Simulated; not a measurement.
# SrAg4Sb2: relaxation and properties, part 3 of 3

The task, for SrAg4Sb2: find the equilibrium cell and see whether it has a gap, which orbitals make up the states near it and how charge is shared.

DFT PBEsol, scalar-relativistic, plane waves, PAW.

## Step 4: Static run: bands, density of states and charges

Contents of input.yaml:

```yaml
crystal:
  lattice:
    - [2.3410688666, 1.3516167403, 8.2830036675]
    - [-2.3410688666, 1.3516167403, 8.2830036675]
    - [0.0, -2.7032334806, 8.2830036675]
  atoms:
    - { symbol: Sr, position: [0.0, 0.0, 0.0] }
    - { symbol: Ag, position: [0.1426121464, 0.1426121464, 0.1426121464] }
    - { symbol: Ag, position: [0.8573878536, 0.8573878536, 0.8573878536] }
    - { symbol: Ag, position: [0.4366625224, 0.4366625224, 0.4366625224] }
    - { symbol: Ag, position: [0.5633374776, 0.5633374776, 0.5633374776] }
    - { symbol: Sb, position: [0.2554355818, 0.2554355818, 0.2554355818] }
    - { symbol: Sb, position: [0.7445644182, 0.7445644182, 0.7445644182] }
basis:
  ecutwfc: 420
kpoints:
  mp_grid: { grid: [9, 9, 9] }
  band_path:
    path:
      - [[0.0, 0.0, 0.0], [0.5, 0.5, 0.5], [0.81558162, 0.18441838, 0.5]]
      - [[0.5, -0.18441838, 0.18441838], [0.5, 0.0, 0.0], [0.0, 0.0, 0.0], [0.34220919, -0.34220919, 0.0]]
      - [[0.65779081, 0.0, 0.34220919], [0.5, 0.0, 0.5], [0.0, 0.0, 0.0]]
    npoints: 14
hamiltonian:
  xc: pbesol
scf:
  occupations: { method: gaussian, width: 0.1 }
  n_extra_bands: 17
output:
  forces: true
  stress: true
  eigenvalues: true
  populations: true
  dos: { projected: true, de: 0.02, nscf_kmesh: { grid: [14, 14, 14] } }
  bader: true
```

The run is started by

```
$ dft run input.yaml --threads 2 --pin off --max-ram 5120MiB --backend cpu --events-out ev --progress --plain --runs-dir out
```

Log:

```text
Warning: RAYON_NUM_THREADS=2 ignored (pool sized by the plan → 2); use --threads N
basis.fft_grid_basis auto: the FFT boxes are laid along the combinations [[1, 0, -1], [0, 1, -1], [0, 0, 1]] of the cell's own vectors, 4.682, 4.682 and 8.713 Å long. The dense box has 32×32×60 points. Along the cell's own vectors, as sized, it would have 60×60×60, 3.52 times as many. Of the 12 symmetry operations that the crystal satisfies within crystal.symmetry.tolerance (time reversal apart; of a slab, those that keep its plane) the dense box along the cell's own vectors carries 12, and the one as laid loses 8 of those. basis.fft_grid_basis: typed keeps the cell's own vectors: state it where this run's energies or levels are differenced outside the engine with another run's, or held beside a run that keeps those vectors.
scf.n_extra_bands = 17 over 58 filled bands (N_el = 116.0): the run solves 75 bands
Engine: dft, x86_64-unknown-linux-gnu
Pseudopotentials: kind: paw
Pseudopotential: Sr, paw, valence charge 10, recommended cutoff 420 eV (normal), Sr.paw
Pseudopotential: Ag, paw, valence charge 19, recommended cutoff 420 eV (normal), Ag.paw
Pseudopotential: Sb, paw, valence charge 15, recommended cutoff 420 eV (normal), Sb.paw
Functional definition: PBEsol
  exchange = pbesol_x
  correlation = pbesol_c
Crystal: 7 atoms, lattice volume = 157.256 Å³
Basis set: ecut = 420 eV, 3087 PW (Γ), FFT grids on a1−a3, a2−a3, a3, exchange–correlation on 64×64×120 points (8 copies of the dense FFT grid, shifted against one another)
Bands: 75, of which v1, the nominal top of the filled ones, is band 58 counted from 1 (57 counted from 0)
Symmetry: 12 space group operations
Space group: R-3m (ITA 166), of the structure as read, at distance tolerance 5.4e-5 Å
k-points: 85 of 729
Non-local potential: Sr, projectors of the file, l = 0: 3, l = 1: 2, l = 2: 2
Non-local potential: Ag, projectors of the file, l = 0: 3, l = 1: 2, l = 2: 2, l = 3: 1
Non-local potential: Sb, projectors of the file, l = 0: 2, l = 1: 2, l = 2: 2, l = 3: 2
PAW form: soft (Blöchl's): semilocal exchange-correlation on the pseudo side does not see the compensation charge
PAW frozen core: Sr, regenerated for the run's functional, and the local potential with it (the file was generated under x = pbe(κ = 0.804, μ = 0.2195149727645171), c = pbe(β = 0.06672455060314922))
PAW frozen core: Ag, regenerated for the run's functional, and the local potential with it (the file was generated under x = pbe(κ = 0.804, μ = 0.2195149727645171), c = pbe(β = 0.06672455060314922))
PAW frozen core: Sb, regenerated for the run's functional, and the local potential with it (the file was generated under x = pbe(κ = 0.804, μ = 0.2195149727645171), c = pbe(β = 0.06672455060314922))
PAW one-centre angular grid: Sr, 110 points (default); XC on 64 Gauss nodes
PAW one-centre angular grid: Ag, 590 points (default); XC on 64 Gauss nodes
PAW one-centre angular grid: Sb, 590 points (default); XC on 64 Gauss nodes
Initial density: superposition of atomic densities (neutral atoms: chi_scale 0, normalization atom), corrected by the library's trained network
Initial wavefunctions: pseudopotential atomic-orbital guess
Functional: x = pbesol(κ = 0.804, μ = 0.12345679012345678), c = pbesol(β = 0.046)
SCF iter   1: F=—  HF=-46399.605900 eV  |F-HF|=—  |Δ(HF+E_count)|=         —  Δρ=6.09e-3  dr2=6.26e-2  ethr=1.77e-3  ⟨swp⟩=7.4  Hψ=27969  notcnv=0  defer=286
preconditioner: auto → Kerker (q_TF=auto, 2.593 Å⁻¹)  [metal: Δε(μ)=0.044 eV  Ē_g=10.865 eV  σ=0.100 eV  W_gap=0.24  n_scr=42 (ndim 8)  ℏωp=23.3 eV  f_vac=0.000  D(μ)=1.11/eV (n_scr^D=2)]
SCF iter   2: F=—  HF=-46399.596052 eV  |F-HF|=—  |Δ(HF+E_count)|=   9.85e-3  Δρ=2.18e-3  dr2=1.21e-2  ethr=5.40e-5  ⟨swp⟩=2.0  Hψ=9382  notcnv=0  defer=356
SCF iter   3: F=—  HF=-46399.593994 eV  |F-HF|=—  |Δ(HF+E_count)|=   2.06e-3  Δρ=9.57e-4  dr2=4.18e-3  ethr=1.04e-5  ⟨swp⟩=2.4  Hψ=8890  notcnv=0  defer=356
SCF iter   4: F=—  HF=-46399.593186 eV  |F-HF|=—  |Δ(HF+E_count)|=   8.08e-4  Δρ=2.55e-4  dr2=4.43e-4  ethr=3.61e-6  ⟨swp⟩=2.0  Hψ=5918  notcnv=0  defer=356
SCF iter   5: F=—  HF=-46399.593113 eV  |F-HF|=—  |Δ(HF+E_count)|=   7.27e-5  Δρ=1.33e-4  dr2=5.37e-5  ethr=3.82e-7  ⟨swp⟩=2.0  Hψ=7956  notcnv=0  defer=356
SCF iter   6: F=—  HF=-46399.593103 eV  |F-HF|=—  |Δ(HF+E_count)|=   1.06e-5  Δρ=5.63e-5  dr2=1.33e-5  ethr=4.63e-8  ⟨swp⟩=2.0  Hψ=8227  notcnv=0  defer=356
SCF iter   7: F=—  HF=-46399.593101 eV  |F-HF|=—  |Δ(HF+E_count)|=   1.89e-6  Δρ=3.00e-5  dr2=3.52e-6  ethr=1.14e-8  ⟨swp⟩=2.0  Hψ=7417  notcnv=0  defer=356
SCF iter   8: F=—  HF=-46399.593100 eV  |F-HF|=—  |Δ(HF+E_count)|=   5.43e-7  Δρ=1.01e-5  dr2=3.94e-7  ethr=3.04e-9  ⟨swp⟩=2.0  Hψ=7423  notcnv=0  defer=356
SCF iter   9: F=-46399.593100 eV  HF=-46399.593100 eV  |F-HF|=3.99e-8  |Δ(HF+E_count)|=   3.12e-8  Δρ=3.21e-6  dr2=5.72e-8  ethr=8.62e-11  ⟨swp⟩=11.6  Hψ=32594  notcnv=0
SCF 1 converged in 9 iterations: F = -46399.593100 eV  dr2 = 5.72e-8
NSCF: frozen V_eff on 101 k-points
NSCF: frozen V_eff on 288 k-points
SCF converged after 9 iterations
Free energy (F): -46399.593100 eV
Harris-Foulkes:  -46399.593100 eV  (|F-HF|=3.99e-8)
Internal energy: -46399.587646 eV  (E = F + TS)
E sigma→0 (E₀):  -46399.590373 eV
Entropy (-TS):   -0.005454 eV (-0.779 meV/atom)
Fermi energy:    13.353721 eV
--- Per-component energies (eV) ---
  E_band       = -1545.859977
  E_kinetic    = 2772.988747
  E_local      = -17667.326654  (includes V_loc(G=0)·N_el)
  E_nonlocal   = 1264.902561
  E_hartree    = 8029.570715
  E_xc         = -1182.494122
  E_vxc        = -1293.901992  (∫ρ·V_xc dr)
  E_paw        = -26986.225130  (= ΣΔE_a)
  E_vpaw       = -2681.653029  (= ΣTr[D̂ρ^β])
  E_aug_tail   = 0.001175  (compensation charges beyond the density's cutoff)
  E_ewald      = -12633.093955
  E_core_change = 2.089018  (= ΣΔE_core)
  E_smearing   = -0.005454  (= −TS)
  E_closure    = 0.000000  (closes the sum)
  Σ components = -46399.593100   (vs F -46399.593100, Δ=0.00e0)
--- Forces (eV/Å), atoms counted from 1 ---
  atom   1  Sr     0.00000000     0.00000000     0.00000000
  atom   2  Ag     0.00000000     0.00000000     0.00327426
  atom   3  Ag    -0.00000000    -0.00000000    -0.00327426
  atom   4  Ag     0.00000000     0.00000000     0.00137532
  atom   5  Ag     0.00000000    -0.00000000    -0.00137532
  atom   6  Sb     0.00000000     0.00000000    -0.00108236
  atom   7  Sb    -0.00000000    -0.00000000     0.00108236
  max |Σ_I F_I| component: 4.34e-19 eV/Å
--- Stress (GPa, compression-positive) ---
        0.006806       0.000000       0.000000
        0.000000       0.006806       0.000000
        0.000000       0.000000      -0.024410
  P = ⅓ Tr σ = -0.0036 GPa (-0.036 kbar)
--- Band table (eV; the first three rows and the last of 85) ---
  k-point 0: bands = ["-78.9790", "-78.9782", "-78.8317", "-78.8256", "-42.5128", "-42.5128", "-42.5114", "-42.5114", "-42.4437", "-42.4294", "-42.3753", "-42.3660", "-42.3385", "-42.3385", "-42.3020", "-42.3020", "-22.1152", "-15.4430", "-15.4430", "-15.4426", "-15.4426", "-15.4417", "-15.4415", "-15.4262", "-15.4262", "-15.4258", "-15.4258", "-4.2492", "-4.1620", "-4.1620", "2.5370", "3.2887", "7.1966", "7.1966", "7.5968", "7.5968", "7.6540", "7.7521", "7.7521", "7.8812", "7.8812", "8.0318", "8.1134", "8.7208", "8.7208", "8.9728", "9.0113", "9.1267", "9.1267", "9.2981", "9.2981", "9.4979", "9.4979", "12.5203", "12.9734", "12.9734", "13.5237", "13.9347", "13.9347", "14.4791", "14.7983", "15.7204", "15.7204", "16.9930", "16.9930", "17.5363", "17.5363", "17.5626", "17.7149", "18.2819", "18.2819", "18.6222", "20.8958", "22.2263", "22.2263"]
  k-point 1: bands = ["-78.9790", "-78.9782", "-78.8316", "-78.8258", "-42.5131", "-42.5128", "-42.5114", "-42.5112", "-42.4440", "-42.4296", "-42.3750", "-42.3669", "-42.3386", "-42.3368", "-42.3028", "-42.3016", "-22.1149", "-15.4431", "-15.4430", "-15.4428", "-15.4426", "-15.4416", "-15.4413", "-15.4262", "-15.4261", "-15.4258", "-15.4257", "-4.2452", "-4.1742", "-4.1644", "2.6263", "3.3185", "7.1451", "7.2441", "7.4315", "7.5826", "7.6346", "7.7758", "7.8558", "7.9708", "8.0320", "8.0550", "8.1347", "8.6992", "8.7443", "8.9642", "9.0117", "9.1081", "9.1382", "9.2755", "9.3139", "9.3998", "9.4594", "11.9301", "12.6399", "12.8465", "13.1819", "13.5160", "14.3268", "14.6450", "14.8401", "15.8593", "16.1550", "16.1559", "16.7917", "17.7667", "17.9037", "18.1726", "18.2600", "18.3903", "18.6240", "19.0247", "20.5805", "21.4658", "22.0583"]
  k-point 2: bands = ["-78.9790", "-78.9782", "-78.8312", "-78.8263", "-42.5138", "-42.5126", "-42.5114", "-42.5109", "-42.4447", "-42.4301", "-42.3745", "-42.3686", "-42.3386", "-42.3328", "-42.3050", "-42.3008", "-22.1140", "-15.4434", "-15.4431", "-15.4429", "-15.4425", "-15.4413", "-15.4410", "-15.4263", "-15.4259", "-15.4259", "-15.4254", "-4.2355", "-4.2045", "-4.1705", "2.8660", "3.3990", "7.0607", "7.2897", "7.3768", "7.5651", "7.5767", "7.8595", "7.9215", "8.0481", "8.1218", "8.1447", "8.4285", "8.6543", "8.8104", "8.8754", "8.9398", "9.0624", "9.1993", "9.2296", "9.2596", "9.3516", "9.4392", "11.1358", "11.5213", "12.3051", "12.6940", "13.0682", "14.3871", "14.6834", "15.0750", "16.1340", "16.4038", "16.6068", "17.2125", "17.3956", "18.4232", "18.4684", "18.6543", "19.1136", "19.2842", "19.8701", "20.3401", "21.3196", "21.5039"]
  k-point 84: bands = ["-78.9790", "-78.9782", "-78.8316", "-78.8258", "-42.5131", "-42.5128", "-42.5114", "-42.5112", "-42.4440", "-42.4296", "-42.3750", "-42.3669", "-42.3386", "-42.3368", "-42.3028", "-42.3016", "-22.1149", "-15.4431", "-15.4430", "-15.4428", "-15.4425", "-15.4417", "-15.4412", "-15.4263", "-15.4262", "-15.4257", "-15.4255", "-4.2465", "-4.1742", "-4.1644", "2.8862", "3.0151", "7.1150", "7.2180", "7.4762", "7.6051", "7.6881", "7.7367", "7.7802", "7.8650", "7.9668", "8.0508", "8.5687", "8.7294", "8.7432", "8.7857", "9.0811", "9.0901", "9.2705", "9.2763", "9.3817", "9.4396", "9.4534", "11.4929", "12.4135", "12.7866", "12.8933", "13.4346", "14.5406", "14.7916", "15.5019", "15.9212", "16.1953", "16.5933", "16.6217", "17.3590", "17.8881", "18.1514", "18.2705", "18.6100", "18.9730", "19.9374", "20.1280", "20.5206", "20.5666"]
--- Löwdin populations: 7 sites ---
  site symbol       q [e]
     0     Sr      8.4560
     1     Ag     18.6331
     2     Ag     18.6331
     3     Ag     18.6363
     4     Ag     18.6363
     5     Sb     16.0367
     6     Sb     16.0367
  spilling = 0.008033 (of n_electrons = 116.000000)
--- Bader charges: 7 sites ---
  site symbol  charge [e]  shift [e]
     0     Sr      1.3131     0.0000
     1     Ag     -0.0446     0.0000
     2     Ag     -0.0446     0.0000
     3     Ag     -0.1828     0.0001
     4     Ag     -0.1828     0.0001
     5     Sb     -0.4290     0.0001
     6     Sb     -0.4290     0.0001
  estimated error of the sums over rays = 8.2e-4 e
```

Wall time 3.4 min (2 threads of AMD EPYC (Zen 3), shared host); peak memory 1.9 GiB.

Site by site:

| atom | Löwdin electrons | Bader charge (e) | Bader volume (Å³) |
| --- | --- | --- | --- |
| Sr1 | 8.46 | +1.31 | 20.0 |
| Ag2 | 18.63 | -0.04 | 18.5 |
| Ag3 | 18.63 | -0.04 | 18.5 |
| Ag4 | 18.64 | -0.18 | 20.6 |
| Ag5 | 18.64 | -0.18 | 20.6 |
| Sb6 | 16.04 | -0.43 | 29.5 |
| Sb7 | 16.04 | -0.43 | 29.5 |

The Löwdin counts miss 0.93 of the 116 electrons, which the atomic orbitals do not span, so they are no charges.

From bands.tsv, the levels nearest the Fermi level at the path's corners, in eV from the Fermi level:

```tsv
point	band 55	band 56	band 57	band 58	band 59	band 60	band 61	band 62
Γ	-0.38	-0.38	0.17	0.58	0.58	1.12	1.45	2.37
T	-0.32	-0.32	0.48	0.48	0.49	0.97	2.38	2.38
H2	-3.04	-2.67	-1.53	-1.48	0.07	1.89	2.77	3.44
H0	-3.04	-2.67	-1.53	-1.48	0.07	1.89	2.77	3.44
L	-2.47	-2.42	-2.33	-0.62	1.00	1.48	1.93	2.62
Γ	-0.38	-0.38	0.17	0.58	0.58	1.12	1.45	2.37
S0	-3.13	-2.67	-1.62	-1.45	0.10	2.05	2.64	3.43
S2	-3.13	-2.67	-1.62	-1.45	0.10	2.05	2.64	3.43
F	-2.30	-2.02	-1.73	-0.86	-0.43	1.13	1.25	3.76
Γ	-0.38	-0.38	0.17	0.58	0.58	1.12	1.45	2.37
```

States per cell in windows of 1 eV, from dos.tsv and pdos.tsv (zero at the Fermi level):

```
from  to  total  Ag 5s  Ag 4d  Sb 5p
  -8  -7   0.00   0.00   0.00   0.00
  -7  -6   3.31   0.51   2.15   0.55
  -6  -5  17.60   0.59  15.46   1.18
  -5  -4  17.58   0.29  16.14   0.83
  -4  -3   4.64   0.35   3.28   0.76
  -3  -2   3.26   0.42   0.95   1.57
  -2  -1   3.61   0.26   0.71   2.22
  -1   0   1.99   0.10   0.34   1.27
   0   1   1.22   0.21   0.07   0.33
   1   2   3.36   1.18   0.17   0.68
   2   3   3.31   0.91   0.10   0.48
   3   4   4.47   0.80   0.07   0.45
   4   5   4.89   0.51   0.04   0.30
   5   6   4.57   0.32   0.04   0.29
```

A further 64 or so states lie below the table's range.

## Step 5: Results

What follows sums up all 3 parts. Changes of volume or cell count from the first structure of part 1.

| quantity | value |
| --- | --- |
| relaxed cell (conventional) | a = 4.682 Å, b = 4.682 Å, c = 24.849 Å, α = 90.00°, β = 90.00°, γ = 120.00° |
| space group (0.01 Å) | R-3m (No. 166) |
| volume | 22.47 Å³/atom |
| formation energy (elements from runs with the same settings, not shown) | -0.32 eV/atom |
| gap | none (metal) |
| states at the Fermi level | 1.15 per eV per cell |
| Bader charges | Sr +1.31, Ag -0.18 to -0.04, Sb -0.43 e |

**Reading.** The relaxed volume is 3.1 % smaller than at the start. That is more than thermal expansion of the reported cell explains. A measured lattice constant a of SrAg4Sb2 is 4.7404 Å (quoted in “Fermiology and transport properties of the proposed topological crystalline insulator SrAg4Sb2”, 2024, arxiv:2404.14561); the calculated 4.682 Å misses it by -1.2 %. Measured lattice constant c of SrAg4Sb2: 25.029 Å (quoted in “Fermiology and transport properties of the proposed topological crystalline insulator SrAg4Sb2”, 2024, arxiv:2404.14561). This calculation gives 24.849 Å (-0.7 %). That is the cell relaxed with PBEsol, without thermal expansion or zero-point motion. Bands cross the Fermi level: a metal at this level of theory. Spin-orbit coupling is left out, which matters for the bands of Sb.
